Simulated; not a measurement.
# NaCNO: single points about a listed cell, part 2 of 2

A set of self-consistent runs on NaCNO under moves of single atoms, random distortions, further strains and shifts, distortions that keep the symmetry, other functionals, to map its energy surface near the listed cell.

DFT PBEsol, scalar-relativistic, plane waves, PAW. Earlier steps stand in the parts before.

### 5 A distortion that keeps the symmetry

The change: strain xx, yy, zz, yz, xz, xy = +4.4, +1.8, -1.1, +0.0, +6.0, +0.0 %; atoms moved by 0.15 Å root mean square, at most 0.21 Å.

Input file input.yaml:

```yaml
crystal:
  lattice:
    - [4.5898355212, -4.8305240026, 0.263712923]
    - [4.5898355212, 4.8305240026, 0.263712923]
    - [-4.0139612022, 0.0, 4.1126267859]
  atoms:
    - { symbol: Na, position: [0.9274603417, 0.9274603417, 0.431202787] }
    - { symbol: C, position: [0.0294997037, 0.0294997037, 0.0189258105] }
    - { symbol: "N", position: [0.1128895659, 0.1128895659, 0.266667002] }
    - { symbol: O, position: [0.9101513886, 0.9101513886, 0.7332054004] }
basis:
  ecutwfc: 420
kpoints:
  mp_grid: { grid: [4, 4, 6] }
hamiltonian:
  xc: pbesol
scf:
  occupations: { method: gaussian, width: 0.02 }
output:
  forces: true
  stress: true
  eigenvalues: true
```

The run is started by

```bash
$ dft run input.yaml --threads 1 --pin off --max-ram 1331MiB --backend cpu --events-out ev --progress --plain --runs-dir out
```

Log (excerpt; [...] marks lines left out):

```text
Warning: RAYON_NUM_THREADS=1 ignored (pool sized by the plan → 1); use --threads N
[...]
Pseudopotentials: kind: paw
Pseudopotential: Na, paw, valence charge 9, recommended cutoff 420 eV (normal), Na.paw
Pseudopotential: C, paw, valence charge 4, recommended cutoff 420 eV (normal), C.paw
Pseudopotential: N, paw, valence charge 5, recommended cutoff 420 eV (normal), N.paw
Pseudopotential: O, paw, valence charge 6, recommended cutoff 420 eV (normal), O.paw
Functional definition: PBEsol
[...]
Crystal: 4 atoms, lattice volume = 192.591 Å³
Basis set: ecut = 420 eV, 3773 PW (Γ), exchange–correlation on 90×90×80 points (8 copies of the dense FFT grid, shifted against one another)
Bands: 16, of which v1, the nominal top of the filled ones, is band 12 counted from 1 (11 counted from 0)
Symmetry: 2 space group operations
Space group: Cm (ITA 8), of the structure as read, at distance tolerance 5.8e-5 Å
[...]
SCF iter   7: F=-2660.902922 eV  HF=-2660.902922 eV  |F-HF|=2.47e-8  |Δ(HF+E_count)|=   5.06e-8  Δρ=4.55e-6  dr2=3.37e-8  ethr=4.17e-10  ⟨swp⟩=6.0  Hψ=2509  notcnv=0
[...]
SCF converged after 7 iterations
Free energy (F): -2660.902922 eV
[...]
E sigma→0 (E₀):  -2660.902922 eV
Fermi energy:    -1.880569 eV
[...]
--- Forces (eV/Å), atoms counted from 1 ---
  atom   1  Na     2.59396738     0.00000000    -2.08890834
  atom   2  C      1.30479228     0.00000000   -13.26060853
  atom   3  N     -2.69494949    -0.00000000    13.40209036
  atom   4  O     -1.20365069    -0.00000000     1.94707448
[...]
--- Stress (GPa, compression-positive) ---
        1.963718       0.000000      -4.992928
        0.000000      -0.089288      -0.000000
       -4.992927      -0.000000      14.102093
  P = ⅓ Tr σ = 5.3255 GPa (53.255 kbar)
--- Band table (eV; the first three rows and the last of 34) ---
  k-point 0: bands = ["-53.5460", "-25.8275", "-25.6648", "-25.6455", "-23.3969", "-20.0514", "-9.6748", "-7.9981", "-7.8978", "-6.0820", "-4.1875", "-4.0696", "0.2715", "3.9897", "4.1261", "4.6839"]
[...]
```

Wall time 6.3 s (1 thread of an x86-64 CPU, shared host); peak memory 0.48 GiB.

### 6 Random moves and strain, cell strained

Against the listed cell: strain xx, yy, zz, yz, xz, xy = +4.9, +4.4, +5.3, -3.0, -0.2, -1.1 %; atoms moved by 0.06 Å root mean square, at most 0.08 Å.

Input file input.yaml:

```yaml
crystal:
  lattice:
    - [4.6631125782, -5.0018973549, 0.1321312938]
    - [4.5589283405, 4.9053784251, -0.1525250932]
    - [-4.3082191653, -0.0871625866, 4.6467700924]
  atoms:
    - { symbol: Na, position: [0.9650354882, 0.9604257198, 0.4427927217] }
    - { symbol: C, position: [-0.0004179957, 0.0110632151, 0.0074216073] }
    - { symbol: "N", position: [0.1286127788, 0.1201330815, 0.2785191694] }
    - { symbol: O, position: [0.8867707287, 0.8883789835, 0.7212675016] }
basis:
  ecutwfc: 420
kpoints:
  mp_grid: { grid: [4, 4, 6] }
hamiltonian:
  xc: pbesol
scf:
  occupations: { method: gaussian, width: 0.02 }
output:
  forces: true
  stress: true
  eigenvalues: true
```

The run is started by

```bash
$ dft run input.yaml --threads 1 --pin off --max-ram 1331MiB --backend cpu --events-out ev --progress --plain --runs-dir out
```

Log (excerpt; [...] marks lines left out):

```text
Warning: RAYON_NUM_THREADS=1 ignored (pool sized by the plan → 1); use --threads N
[...]
[... 6 set-up lines as earlier in the session ...]
[...]
Crystal: 4 atoms, lattice volume = 211.645 Å³
Basis set: ecut = 420 eV, 4139 PW (Γ), exchange–correlation on 96×90×90 points (8 copies of the dense FFT grid, shifted against one another)
Bands: 16, of which v1, the nominal top of the filled ones, is band 12 counted from 1 (11 counted from 0)
[... 1 set-up line as earlier in the session ...]
Space group: P1 (ITA 1), of the structure as read, at distance tolerance 6.0e-5 Å
[...]
SCF iter   8: F=-2661.346253 eV  HF=-2661.346253 eV  |F-HF|=1.31e-9  |Δ(HF+E_count)|=   3.30e-7  Δρ=1.20e-6  dr2=1.74e-9  ethr=4.17e-10  ⟨swp⟩=5.9  Hψ=3614  notcnv=0
[...]
SCF converged after 8 iterations
Free energy (F): -2661.346253 eV
[...]
E sigma→0 (E₀):  -2661.346253 eV
Fermi energy:    -2.018194 eV
[...]
--- Forces (eV/Å), atoms counted from 1 ---
  atom   1  Na     0.00329366     0.00301988     0.17621121
  atom   2  C      0.57036890    -1.22594889    -0.01460264
  atom   3  N     -0.17219582     0.90558373    -5.79349434
  atom   4  O     -0.40148870     0.31734556     5.63188349
[...]
--- Stress (GPa, compression-positive) ---
       -1.134610      -0.012498       1.372395
       -0.012498      -0.210797       0.547720
        1.372394       0.547720     -11.761569
  P = ⅓ Tr σ = -4.3690 GPa (-43.690 kbar)
--- Band table (eV; the first three rows and the last of 52) ---
  k-point 0: bands = ["-54.3140", "-26.4366", "-26.4338", "-26.3170", "-22.7049", "-18.7364", "-9.9262", "-7.2469", "-7.0892", "-6.7304", "-4.2640", "-3.9927", "-0.0794", "2.2811", "2.3766", "4.1558"]
[...]
```

Run time: 12 s. Hardware: 1 thread of an x86-64 CPU, shared host; peak memory 0.54 GiB.

### 7 One atom moved

Against the listed cell: atom 2 (C) moved by 0.09 Å.

Input file input.yaml:

```yaml
crystal:
  lattice:
    - [4.395215384, -4.7442731173, 0.0]
    - [4.395215384, 4.7442731173, 0.0]
    - [-4.0968447994, 0.0, 4.4048647483]
  atoms:
    - { symbol: Na, position: [0.951045, 0.951045, 0.429714] }
    - { symbol: C, position: [0.0199854628, 0.0199854628, 0.0295539554] }
    - { symbol: "N", position: [0.125318, 0.125318, 0.279988] }
    - { symbol: O, position: [0.893175, 0.893175, 0.731177] }
basis:
  ecutwfc: 420
kpoints:
  mp_grid: { grid: [4, 4, 6] }
hamiltonian:
  xc: pbesol
scf:
  occupations: { method: gaussian, width: 0.02 }
output:
  forces: true
  stress: true
  eigenvalues: true
```

The run is started by

```bash
$ dft run input.yaml --threads 1 --pin off --max-ram 1331MiB --backend cpu --events-out ev --progress --plain --runs-dir out
```

Log (excerpt; [...] marks lines left out):

```text
Warning: RAYON_NUM_THREADS=1 ignored (pool sized by the plan → 1); use --threads N
[...]
[... 6 set-up lines as earlier in the session ...]
[...]
Crystal: 4 atoms, lattice volume = 183.701 Å³
Basis set: ecut = 420 eV, 3575 PW (Γ), exchange–correlation on 90×90×90 points (8 copies of the dense FFT grid, shifted against one another)
Bands: 16, of which v1, the nominal top of the filled ones, is band 12 counted from 1 (11 counted from 0)
[... 2 set-up lines as earlier in the session ...]
[...]
SCF iter   7: F=-2661.404131 eV  HF=-2661.404131 eV  |F-HF|=7.31e-8  |Δ(HF+E_count)|=   1.10e-6  Δρ=1.11e-5  dr2=9.12e-8  ethr=4.17e-10  ⟨swp⟩=5.0  Hψ=2988  notcnv=0
[...]
SCF converged after 7 iterations
Free energy (F): -2661.404131 eV
[...]
E sigma→0 (E₀):  -2661.404131 eV
Fermi energy:    -1.791419 eV
[...]
--- Forces (eV/Å), atoms counted from 1 ---
  atom   1  Na    -0.12774699     0.00000000     0.23929127
  atom   2  C      1.39992833     0.00000000   -14.37426771
  atom   3  N     -1.12039856     0.00000000     9.74534460
  atom   4  O     -0.15179785     0.00000000     4.38937139
[...]
--- Stress (GPa, compression-positive) ---
       -0.256310       0.000000      -0.536142
        0.000000      -0.117557       0.000000
       -0.536138       0.000000       4.218610
  P = ⅓ Tr σ = 1.2816 GPa (12.816 kbar)
--- Band table (eV; the first three rows and the last of 34) ---
  k-point 0: bands = ["-53.7478", "-25.8729", "-25.8717", "-25.7742", "-22.3510", "-20.0175", "-9.2433", "-7.4754", "-7.3068", "-6.2897", "-4.1472", "-3.9209", "0.2886", "3.9140", "3.9186", "4.8529"]
[...]
```

Wall time 7.2 s (1 thread of an x86-64 CPU, shared host); peak memory 0.48 GiB.

### 8 A change within the space group

What differs from the listed cell: strain xx, yy, zz, yz, xz, xy = -0.3, -0.5, -0.3, +0.0, +1.0, +0.0 %; atoms moved by 0.03 Å root mean square, at most 0.05 Å.

Input file input.yaml:

```yaml
crystal:
  lattice:
    - [4.3830406374, -4.7197452253, 0.0439521538]
    - [4.3830406374, 4.7197452253, 0.0439521538]
    - [-4.0414478918, 0.0, 4.3496245385]
  atoms:
    - { symbol: Na, position: [0.9515843524, 0.9515843524, 0.429823297] }
    - { symbol: C, position: [0.009991149, 0.009991149, 0.0007807279] }
    - { symbol: "N", position: [0.1242815235, 0.1242815235, 0.2831617018] }
    - { symbol: O, position: [0.8941439751, 0.8941439751, 0.7362352734] }
basis:
  ecutwfc: 420
kpoints:
  mp_grid: { grid: [4, 4, 6] }
hamiltonian:
  xc: pbesol
scf:
  occupations: { method: gaussian, width: 0.02 }
output:
  forces: true
  stress: true
  eigenvalues: true
```

The run is started by

```bash
$ dft run input.yaml --threads 1 --pin off --max-ram 1331MiB --backend cpu --events-out ev --progress --plain --runs-dir out
```

Log (excerpt; [...] marks lines left out):

```text
Warning: RAYON_NUM_THREADS=1 ignored (pool sized by the plan → 1); use --threads N
[...]
[... 6 set-up lines as earlier in the session ...]
[...]
Crystal: 4 atoms, lattice volume = 181.637 Å³
Basis set: ecut = 420 eV, 3561 PW (Γ), exchange–correlation on 90×90×80 points (8 copies of the dense FFT grid, shifted against one another)
Bands: 16, of which v1, the nominal top of the filled ones, is band 12 counted from 1 (11 counted from 0)
[... 2 set-up lines as earlier in the session ...]
[...]
SCF iter   7: F=-2661.789278 eV  HF=-2661.789278 eV  |F-HF|=1.38e-7  |Δ(HF+E_count)|=   1.83e-6  Δρ=1.04e-5  dr2=8.58e-8  ethr=4.17e-10  ⟨swp⟩=7.1  Hψ=2631  notcnv=0
[...]
SCF converged after 7 iterations
Free energy (F): -2661.789278 eV
[...]
E sigma→0 (E₀):  -2661.789278 eV
Fermi energy:    -1.521989 eV
[...]
--- Forces (eV/Å), atoms counted from 1 ---
  atom   1  Na    -0.03976610    -0.00000000     0.04564755
  atom   2  C     -1.26592822    -0.00000000     8.36847711
  atom   3  N      0.60513836    -0.00000000    -3.65242500
  atom   4  O      0.70050479     0.00000000    -4.76186891
[...]
--- Stress (GPa, compression-positive) ---
       -0.019120       0.000000      -0.182656
        0.000000      -0.169623       0.000000
       -0.182650       0.000000       1.182697
  P = ⅓ Tr σ = 0.3313 GPa (3.313 kbar)
--- Band table (eV; the first three rows and the last of 34) ---
  k-point 0: bands = ["-53.6280", "-25.7676", "-25.7527", "-25.6888", "-24.8083", "-18.2662", "-10.0592", "-8.2428", "-8.1126", "-6.0977", "-3.6549", "-3.4163", "0.3346", "3.6900", "3.7284", "4.8912"]
[...]
```

Wall time 5.8 s (1 thread of an x86-64 CPU, shared host); peak memory 0.47 GiB.

### 9 Results

The summary covers parts 1 to 2.

```
step                                    case  energy (meV/atom)  pressure (GPa)  largest force (eV/Å)  gap on the mesh (eV)
   2          a distortion of lower symmetry               +0.0            -1.2                  1.44                  3.89
   3     functional and cell changed: r2SCAN                n/a            -3.0                  4.32                  4.57
   4         a change within the space group              +64.0            -3.1                  5.06                  3.91
   5    a distortion that keeps the symmetry             +289.2             5.3                 13.67                  4.30
   6  random moves and strain, cell strained             +178.4            -4.4                  5.87                  3.88
   7                          one atom moved             +163.9             1.3                 14.44                  4.16
   8         a change within the space group              +67.7             0.3                  8.46                  3.71
```

Energies are counted from step 2, with the smearing taken to zero. Other atoms or functionals have another zero of energy (n/a). 

In words: Among the distorted cells of the listed formula and level the largest force, 14.44 eV/Å, acts on C2 in step 7. Among the distorted cells of the listed formula and level the gap runs from 3.71 eV to 4.30 eV.

These are semilocal Kohn-Sham gaps, which aren't the measured quantity. Such gaps usually fall short of the measured ones.
